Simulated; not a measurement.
# K: a trial structure relaxed, part 2 of 3

Where does this trial cell of K go when cell and atoms are let free, and does the end survive a random kick?

DFT PBE, scalar-relativistic, plane waves, PAW. The steps go on from the part before.

## 4. Another rough relaxation

The end of the coarse run is made exact in the group found at a tolerance of 0.06 Å and reduced to its primitive cell, now 1 atoms.

Contents of input.yaml:

```yaml
crystal:
  lattice:
    - [2.3469508016, 1.3550126771, 3.758203503]
    - [-2.3469508016, 1.3550126771, 3.758203503]
    - [0.0, -2.7100253542, 3.758203503]
  atoms:
    - { symbol: K, position: [0.5, 0.5, 0.5] }
basis:
  ecutwfc: 420
kpoints:
  mp_grid: { grid: [6, 6, 6] }
hamiltonian:
  xc: pbe
scf:
  occupations: { method: gaussian, width: 0.1 }
  lower_state_search: "off"
output:
  forces: true
  stress: true
  eigenvalues: true
relax:
  adjacent_minimum: "off"
  f_tol: 0.04
  max_steps: 70
  cell: { stress_tol: 0.4 }
```

Started as:

```sh
> dft run input.yaml --threads 1 --pin off --max-ram 2560MiB --backend cpu --events-out ev --progress --plain --runs-dir out
```

Output, cut to the lines that bear on the results:

```text
Warning: RAYON_NUM_THREADS=1 ignored (pool sized by the plan → 1); use --threads N
[...]
Pseudopotentials: kind: paw
Pseudopotential: K, paw, valence charge 9, recommended cutoff 420 eV (normal), K.paw
Functional definition: PBE
[...]
Crystal: 1 atoms, lattice volume = 71.710 Å³
Basis set: ecut = 420 eV, 1399 PW (Γ), exchange–correlation on 64×64×64 points (8 copies of the dense FFT grid, shifted against one another)
[...]
--- Relaxed structure (1 steps of the walk, 1 accepted, 1 SCFs on fresh bases) ---
  F+E_penalty+E_count = -1537.77772448 eV   max|allowed force component| = 0.000e0 eV/Å   (the final SCF, on the basis selected at the relaxed cell)
  cell:  # Å, volume = 71.7099 Å³
    - [2.3469508016185605, 1.355012677089284, 3.758203503]
    - [-2.3469508016185605, 1.355012677089284, 3.758203503]
    - [0.0, -2.710025354178568, 3.758203503]
  atoms:
    - { symbol: K, position: [0.5, 0.5, 0.5] }
```

It took 5.7 s on 1 thread of Arm Neoverse N1, shared host; peak memory 0.3 GiB.

The steps of the relaxation:

| step | E - E(step 1) (eV/cell) | largest force component (eV/Å) | pressure (GPa) | volume (Å³) |
| --- | --- | --- | --- | --- |
| 1 | 0.0000 | 0.0000 | 0.13 | 71.71 |
| 2 | 0.0000 | 0.0000 | 0.13 | 71.71 |

Step 1 is the start. Step 2 repeats the geometry before it on a plane-wave basis chosen anew for that cell, so its energy need not be comparable with the rows above.

Lengths and angles in the start's conventional setting:

|  | before | after | change |
| --- | --- | --- | --- |
| a (Å) | 4.694 | 4.694 | 0.0 % |
| b (Å) | 4.694 | 4.694 | 0.0 % |
| c (Å) | 11.275 | 11.275 | 0.0 % |
| volume (Å³/atom) | 71.71 | 71.71 | 0.0 % |
| shortest distance (Å) | 4.633 | 4.633 | 0.0 % |
| space group (0.01 Å) | R-3m | R-3m | same |

Forces and stress were held to the start's 12 operations: a distortion of lower symmetry was not tested.

## 5. Full relaxation

The end of the coarse run is made exact in the group found at a tolerance of 0.06 Å and reduced to its primitive cell.

Edit input.yaml of step 4 so:

```diff
@@ -10,3 +10,3 @@
 kpoints:
-  mp_grid: { grid: [6, 6, 6] }
+  mp_grid: { grid: [12, 12, 12] }
 hamiltonian:
@@ -15,3 +15,2 @@
   occupations: { method: gaussian, width: 0.1 }
-  lower_state_search: "off"
 output:
@@ -22,4 +21,4 @@
   adjacent_minimum: "off"
-  f_tol: 0.04
-  max_steps: 70
-  cell: { stress_tol: 0.4 }
+  f_tol: 0.01
+  max_steps: 80
+  cell: { stress_tol: 0.05 }
```

Started as:

```sh
> dft run input.yaml --threads 1 --pin off --max-ram 2560MiB --backend cpu --events-out ev --progress --plain --runs-dir out
```

Output:

```text
Warning: RAYON_NUM_THREADS=1 ignored (pool sized by the plan → 1); use --threads N
[... 8 set-up lines as earlier in the session ...]
Crystal: 1 atoms, lattice volume = 71.710 Å³
Basis set: ecut = 420 eV, 1399 PW (Γ), exchange–correlation on 64×64×64 points (8 copies of the dense FFT grid, shifted against one another)
Bands: 9, of which v1, the nominal top of the filled ones, is band 5 counted from 1 (4 counted from 0)
Symmetry: 12 space group operations
Space group: R-3m (ITA 166), of the structure as read, at distance tolerance 4.2e-5 Å
k-points: 189 of 1728
[... 6 set-up lines as earlier in the session ...]
SCF iter   1: F=—  HF=-1537.786127 eV  |F-HF|=—  |Δ(HF+E_count)|=         —  Δρ=3.15e-4  dr2=9.26e-5  ethr=1.77e-3  ⟨swp⟩=5.0  Hψ=12406  notcnv=0
preconditioner: auto → Kerker (q_TF=auto, 1.930 Å⁻¹)  [metal: Δε(μ)=0.015 eV  Ē_g=4.060 eV  σ=0.100 eV  W_gap=0.08  n_scr=14 (ndim 8)  ℏωp=4.4 eV  f_vac=0.000  D(μ)=0.74/eV (n_scr^D=0)]
SCF iter   2: F=—  HF=-1537.785795 eV  |F-HF|=—  |Δ(HF+E_count)|=   3.32e-4  Δρ=2.65e-4  dr2=9.06e-5  ethr=1.03e-6  ⟨swp⟩=2.0  Hψ=4071  notcnv=0
SCF iter   3: F=—  HF=-1537.785805 eV  |F-HF|=—  |Δ(HF+E_count)|=   1.09e-5  Δρ=1.14e-4  dr2=2.03e-5  ethr=1.01e-6  ⟨swp⟩=2.5  Hψ=2428  notcnv=0
SCF iter   4: F=—  HF=-1537.785811 eV  |F-HF|=—  |Δ(HF+E_count)|=   5.79e-6  Δρ=9.27e-5  dr2=4.48e-6  ethr=2.25e-7  ⟨swp⟩=2.1  Hψ=2397  notcnv=0
SCF iter   5: F=—  HF=-1537.785810 eV  |F-HF|=—  |Δ(HF+E_count)|=   7.13e-7  Δρ=3.55e-5  dr2=7.57e-7  ethr=4.98e-8  ⟨swp⟩=1.6  Hψ=2110  notcnv=0
SCF iter   6: F=-1537.785810 eV  HF=-1537.785810 eV  |F-HF|=2.75e-8  |Δ(HF+E_count)|=   2.28e-7  Δρ=8.03e-6  dr2=4.66e-8  ethr=1.11e-9  ⟨swp⟩=2.8  Hψ=7180  notcnv=0
SCF 1 converged in 6 iterations: F = -1537.785810 eV  dr2 = 4.66e-8
relax step   1: F+E_penalty+E_count = -1537.78581024 eV  Δ(F+E_penalty+E_count) = +0.000e0 eV  max|allowed force component| = 0.000e0 eV/Å  Δτ_max = 0.0000 Å  P = +0.116 GPa  Ω = 71.710 Å³  (6 SCF iters, dr2 threshold 1.00e-7 eV, accepted)
Crystal: 1 atoms, lattice volume = 71.964 Å³
Basis set: ecut = 420 eV, 1411 PW (Γ), exchange–correlation on 64×64×64 points (8 copies of the dense FFT grid, shifted against one another)
[... 2 set-up lines as earlier in the session ...]
iter 1 solved again at ethr=3.50e-8 eV; its pass at ethr=3.10e-3 eV (dr2=3.15e-6 eV) is discarded
SCF iter   1: F=—  HF=-1537.786029 eV  |F-HF|=—  |Δ(HF+E_count)|=         —  Δρ=1.07e-5  dr2=1.86e-7  ethr=3.50e-8  ⟨swp⟩=3.6  Hψ=14798  notcnv=0
preconditioner: auto → Kerker (q_TF=auto, 1.929 Å⁻¹)  [metal: Δε(μ)=0.013 eV  Ē_g=4.058 eV  σ=0.100 eV  W_gap=0.08  n_scr=14 (ndim 8)  ℏωp=4.4 eV  f_vac=0.000  D(μ)=0.74/eV (n_scr^D=0)]
SCF iter   2: F=—  HF=-1537.786029 eV  |F-HF|=—  |Δ(HF+E_count)|=   2.10e-7  Δρ=7.67e-6  dr2=1.11e-7  ethr=2.07e-9  ⟨swp⟩=1.0  Hψ=1704  notcnv=0
SCF iter   3: F=-1537.786029 eV  HF=-1537.786029 eV  |F-HF|=5.26e-9  |Δ(HF+E_count)|=   9.85e-9  Δρ=1.82e-6  dr2=1.92e-9  ethr=9.78e-10  ⟨swp⟩=4.4  Hψ=7576  notcnv=0
SCF 2 converged in 3 iterations: F = -1537.786029 eV  dr2 = 1.92e-9
relax step   2: F+E_penalty+E_count = -1537.78602896 eV  Δ(F+E_penalty+E_count) = -2.187e-4 eV  max|allowed force component| = 0.000e0 eV/Å  Δτ_max = 0.0000 Å  P = +0.102 GPa  Ω = 71.964 Å³  energy of the carried Pulay correction = -6.024e-7 eV  (3 SCF iters, dr2 threshold 8.80e-8 eV, accepted)
Crystal: 1 atoms, lattice volume = 73.983 Å³
Basis set: ecut = 420 eV, 1459 PW (Γ), exchange–correlation on 64×64×64 points (8 copies of the dense FFT grid, shifted against one another)
iter 1 solved again at ethr=1.90e-7 eV; its pass at ethr=3.10e-3 eV (dr2=1.71e-5 eV) is discarded
SCF iter   1: F=—  HF=-1537.786883 eV  |F-HF|=—  |Δ(HF+E_count)|=         —  Δρ=8.24e-5  dr2=1.35e-5  ethr=1.90e-7  ⟨swp⟩=3.2  Hψ=15729  notcnv=0
preconditioner: auto → Kerker (q_TF=auto, 1.920 Å⁻¹)  [metal: Δε(μ)=0.060 eV  Ē_g=4.017 eV  σ=0.100 eV  W_gap=0.32  n_scr=14 (ndim 8)  ℏωp=4.3 eV  f_vac=0.000  D(μ)=0.76/eV (n_scr^D=0)]
SCF iter   2: F=—  HF=-1537.786883 eV  |F-HF|=—  |Δ(HF+E_count)|=   9.77e-8  Δρ=5.54e-5  dr2=6.73e-6  ethr=1.50e-7  ⟨swp⟩=1.0  Hψ=1701  notcnv=0
SCF iter   3: F=—  HF=-1537.786883 eV  |F-HF|=—  |Δ(HF+E_count)|=   4.64e-7  Δρ=1.77e-5  dr2=6.98e-7  ethr=7.47e-8  ⟨swp⟩=1.9  Hψ=2262  notcnv=0
SCF iter   4: F=-1537.786883 eV  HF=-1537.786883 eV  |F-HF|=2.11e-8  |Δ(HF+E_count)|=   6.74e-8  Δρ=5.58e-6  dr2=3.33e-8  ethr=7.82e-10  ⟨swp⟩=3.0  Hψ=5904  notcnv=0
SCF 3 converged in 4 iterations: F = -1537.786883 eV  dr2 = 3.33e-8
relax step   3: F+E_penalty+E_count = -1537.78688303 eV  Δ(F+E_penalty+E_count) = -8.541e-4 eV  max|allowed force component| = 0.000e0 eV/Å  Δτ_max = 0.0000 Å  P = -0.002 GPa  Ω = 73.983 Å³  energy of the carried Pulay correction = -5.322e-6 eV  (4 SCF iters, dr2 threshold 7.03e-8 eV, accepted)
Initial wavefunctions: pseudopotential atomic-orbital guess (no wavefunctions were taken with the density)
iter 1 solved again at ethr=2.53e-7 eV; its pass at ethr=3.10e-3 eV (dr2=2.28e-5 eV) is discarded
SCF iter   1: F=—  HF=-1537.786888 eV  |F-HF|=—  |Δ(HF+E_count)|=         —  Δρ=8.73e-6  dr2=3.43e-8  ethr=2.53e-7  ⟨swp⟩=3.0  Hψ=17481  notcnv=0
preconditioner: auto → Kerker (q_TF=auto, 1.920 Å⁻¹)  [metal: Δε(μ)=0.060 eV  Ē_g=4.018 eV  σ=0.100 eV  W_gap=0.32  n_scr=14 (ndim 8)  ℏωp=4.3 eV  f_vac=0.000  D(μ)=0.76/eV (n_scr^D=0)]
SCF iter   2: F=—  HF=-1537.786888 eV  |F-HF|=—  |Δ(HF+E_count)|=   4.84e-7  Δρ=5.13e-6  dr2=1.81e-8  ethr=3.82e-10  ⟨swp⟩=2.1  Hψ=2284  notcnv=0
SCF iter   3: F=—  HF=-1537.786888 eV  |F-HF|=—  |Δ(HF+E_count)|=   1.39e-7  Δρ=1.35e-6  dr2=1.82e-9  ethr=2.02e-10  ⟨swp⟩=2.2  Hψ=2203  notcnv=0
SCF iter   4: F=—  HF=-1537.786888 eV  |F-HF|=—  |Δ(HF+E_count)|=   9.00e-9  Δρ=4.04e-7  dr2=1.45e-10  ethr=2.02e-11  ⟨swp⟩=1.7  Hψ=1869  notcnv=0
SCF iter   5: F=-1537.786888 eV  HF=-1537.786888 eV  |F-HF|=5.68e-12  |Δ(HF+E_count)|=  1.46e-10  Δρ=7.87e-8  dr2=7.12e-12  ethr=1.00e-12  ⟨swp⟩=4.0  Hψ=6663  notcnv=0
SCF 4 converged in 5 iterations: F = -1537.786888 eV  dr2 = 7.12e-12
relax step   4: F+E_penalty+E_count = -1537.78688824 eV  Δ(F+E_penalty+E_count) = -5.218e-6 eV  max|allowed force component| = 0.000e0 eV/Å  Δτ_max = 0.0000 Å  P = -0.002 GPa  Ω = 73.983 Å³  stress off target by 1.71e-2 GPa  SCF on the basis re-selected at this cell (its energy is not comparable with the rows above)  (5 SCF iters)
basis re-selected at this cell: Δ(F+E_penalty+E_count) = -5.218e-6 eV, ΔP = -0.000 GPa vs the last step (what re-selecting the basis moved, of the pressure what is left beyond the Pulay correction that the steps carried, after the strain that the cell walked since its last selection, with what the two solves' SCF thresholds leave and, on support functions, any second-order correction that the steps lacked; it is no measure of the basis error at this ecutwfc). This SCF's stress stands 1.71e-2 GPa from its target on what of the cell is left free (relax.cell.stress_tol is 5.00e-2 GPa) and its largest allowed force component is 0.00e0 eV/Å (relax.f_tol is 1.00e-2 eV/Å): within both
SCF converged after 5 iterations
Free energy (F): -1537.786888 eV
Harris-Foulkes:  -1537.786888 eV  (|F-HF|=5.68e-12)
Internal energy: -1537.783085 eV  (E = F + TS)
E sigma→0 (E₀):  -1537.784987 eV
Entropy (-TS):   -0.003803 eV (-3.803 meV/atom)
Fermi energy:    1.719948 eV
--- Per-component energies (eV) ---
  E_band       = -143.071881
  E_kinetic    = 252.204518
  E_local      = -755.879074  (includes V_loc(G=0)·N_el)
  E_nonlocal   = 12.934733
  E_hartree    = 269.805753
  E_xc         = -133.764337
  E_vxc        = -163.047971  (∫ρ·V_xc dr)
  E_paw        = -781.847379  (= ΣΔE_a)
  E_vpaw       = -28.895526  (= ΣTr[D̂ρ^β])
  E_aug_tail   = -0.000003  (compensation charges beyond the density's cutoff)
  E_ewald      = -401.237296
  E_smearing   = -0.003803  (= −TS)
  E_closure    = -0.000000  (closes the sum)
  Σ components = -1537.786888   (vs F -1537.786888, Δ=0.00e0)
--- Forces (eV/Å), atoms counted from 1 ---
  atom   1  K      0.00000000     0.00000000    -0.00000000
  max |Σ_I F_I| component: 1.01e-28 eV/Å
--- Stress (GPa, compression-positive) ---
       -0.011607       0.000000       0.000000
        0.000000      -0.011607       0.000000
        0.000000       0.000000       0.017064
  P = ⅓ Tr σ = -0.0021 GPa (-0.021 kbar)
--- Band table (eV; the first three rows and the last of 189) ---
  k-point 0: bands = ["-30.3909", "-13.8427", "-13.8427", "-13.8426", "-0.4119", "5.9193", "5.9193", "5.9574", "7.1561"]
  k-point 1: bands = ["-30.3907", "-13.8471", "-13.8433", "-13.8432", "-0.3309", "5.6938", "5.9501", "5.9852", "7.0826"]
  k-point 2: bands = ["-30.3900", "-13.8591", "-13.8449", "-13.8449", "-0.0912", "5.1494", "6.0025", "6.0391", "6.9702"]
  k-point 188: bands = ["-30.3872", "-13.9086", "-13.8521", "-13.8521", "2.0766", "2.3005", "5.7076", "5.7076", "7.8147"]
--- Relaxed structure (3 steps of the walk, 3 accepted, 1 SCFs on fresh bases) ---
  F+E_penalty+E_count = -1537.78688824 eV   max|allowed force component| = 0.000e0 eV/Å   (the final SCF, on the basis selected at the relaxed cell)
  cell:  # Å, volume = 73.9827 Å³
    - [2.3603016003745885, 1.3627207643449735, 3.8335804541001584]
    - [-2.3603016003745885, 1.3627207643449735, 3.8335804541001584]
    - [1.2403848070814979e-17, -2.725441528689947, 3.8335804541001584]
  atoms:
    - { symbol: K, position: [0.49999999999999994, 0.49999999999999994, 0.49999999999999994] }
```

Run time: 51 s. Hardware: 1 thread of Arm Neoverse N1, shared host; peak memory 0.42 GiB.

Relaxation path:

```csv
step,energy from step 1 (eV/cell),largest force component (eV/Å),pressure (GPa),volume (Å³)
1,0.0000,0.0000,0.12,71.71
2,-0.0002,0.0000,0.10,71.96
3,-0.0011,0.0000,0.00,73.98
4,-0.0011,0.0000,0.00,73.98
```

Step 1 is the start. Step 4 repeats the geometry before it on a plane-wave basis chosen anew for that cell, so its energy need not be comparable with the rows above.

Lengths and angles in the start's conventional setting:

|  | before | after | change |
| --- | --- | --- | --- |
| a (Å) | 4.694 | 4.721 | +0.6 % |
| b (Å) | 4.694 | 4.721 | +0.6 % |
| c (Å) | 11.275 | 11.501 | +2.0 % |
| volume (Å³/atom) | 71.71 | 73.98 | +3.2 % |
| shortest distance (Å) | 4.633 | 4.704 | +1.5 % |
| space group (0.01 Å) | R-3m | R-3m | same |

Forces and stress were held to the start's 12 operations: a distortion of lower symmetry was not tested.

## 6. Changed: mixing.algorithm anderson, mixing.beta 0.1, mixing.ndim 16

Contents of input.yaml:

```yaml
crystal:
  lattice:
    - [2.3603016004, 1.3627207643, 3.8335804541]
    - [-2.3603016004, 1.3627207643, 3.8335804541]
    - [0.0, -2.7254415287, 3.8335804541]
  atoms:
    - { symbol: K, position: [0.5, 0.5, 0.5] }
basis:
  ecutwfc: 420
kpoints:
  mp_grid: { grid: [12, 12, 12] }
hamiltonian:
  xc: pbe
scf:
  occupations: { method: gaussian, width: 0.1 }
  mixing: { algorithm: anderson, beta: 0.1, ndim: 16 }
output:
  forces: true
  eigenvalues: true
  stress: true
```

Started as:

```sh
> dft run input.yaml --threads 1 --pin off --max-ram 2560MiB --backend cpu --events-out ev --progress --plain --runs-dir out
```

Output, cut to the lines that bear on the results:

```text
Warning: RAYON_NUM_THREADS=1 ignored (pool sized by the plan → 1); use --threads N
[...]
[... 3 set-up lines as earlier in the session ...]
[...]
Crystal: 1 atoms, lattice volume = 73.983 Å³
Basis set: ecut = 420 eV, 1459 PW (Γ), exchange–correlation on 64×64×64 points (8 copies of the dense FFT grid, shifted against one another)
[...]
Fermi energy:    1.719936 eV
[...]
--- Forces (eV/Å), atoms counted from 1 ---
  atom   1  K     -0.00000000    -0.00000000     0.00000000
[...]
--- Stress (GPa, compression-positive) ---
       -0.011615      -0.000000       0.000000
       -0.000000      -0.011615      -0.000000
        0.000000      -0.000000       0.017053
  P = ⅓ Tr σ = -0.0021 GPa (-0.021 kbar)
--- Band table (eV; the first three rows and the last of 189) ---
  k-point 0: bands = ["-30.3907", "-13.8425", "-13.8425", "-13.8424", "-0.4120", "5.9194", "5.9194", "5.9574", "7.1562"]
[...]
```

It took 11 s on 1 thread of Arm Neoverse N1, shared host; peak memory 0.39 GiB.

| run | ending | energy change | pressure (GPa) | gap (eV) | force (eV/Å) | cycles | time |
| --- | --- | --- | --- | --- | --- | --- | --- |
| step 5 | converged | 0 | 0.0 | 0.00 | 0.00 | - | 51 s |
| variant | converged | 0.0 meV/atom | 0.0 | 0.00 | 0.00 | 7 | 11 s |

The changed mixing doesn't alter the result here (within 0.5 meV/atom).

## 7. Kick test: the unmoved cell on a coarse mesh

Contents of input.yaml:

```yaml
crystal:
  lattice:
    - [-2.3603016004, -1.3627207643, -3.8335804541]
    - [-2.3603016004, -6.8136038217, 3.8335804541]
    - [-7.0809048011, 1.3627207643, 3.8335804541]
  atoms:
    - { symbol: K, position: [0.0, 0.25, 0.25] }
    - { symbol: K, position: [0.5, 0.75, 0.25] }
    - { symbol: K, position: [0.5, 0.25, 0.75] }
    - { symbol: K, position: [0.0, 0.75, 0.75] }
basis:
  ecutwfc: 420
kpoints:
  mp_grid: { grid: [6, 4, 4] }
hamiltonian:
  xc: pbe
scf:
  occupations: { method: gaussian, width: 0.2 }
  lower_state_search: "off"
output:
  forces: true
  stress: true
  eigenvalues: true
```

Started as:

```sh
> dft run input.yaml --threads 1 --pin off --max-ram 2560MiB --backend cpu --events-out ev --progress --plain --runs-dir out
```

Output, cut to the lines that bear on the results:

```text
Warning: RAYON_NUM_THREADS=1 ignored (pool sized by the plan → 1); use --threads N
[...]
[... 3 set-up lines as earlier in the session ...]
[...]
Crystal: 4 atoms, lattice volume = 295.931 Å³
Basis set: ecut = 420 eV, 5803 PW (Γ), exchange–correlation on 64×120×120 points (8 copies of the dense FFT grid, shifted against one another)
[...]
  atom   1  K      0.00000000     0.00000000     0.00000000
  atom   2  K      0.00000000     0.00000000     0.00000000
  atom   3  K      0.00000000     0.00000000     0.00000000
  atom   4  K     -0.00000000     0.00000000     0.00000000
[...]
--- Stress (GPa, compression-positive) ---
       -0.019832      -0.025065       0.050761
       -0.025065       0.009110       0.029307
        0.050761       0.029307       0.029270
  P = ⅓ Tr σ = 0.0062 GPa (0.062 kbar)
--- Band table (eV; the first three rows and the last of 34) ---
[... band rows left out ...]
[...]
```

It took 19 s on 1 thread of Arm Neoverse N1, shared host; peak memory 0.5 GiB.

The cell holds 4 atoms, 4 times the relaxed one.

(Continued in part 3 of 3.)
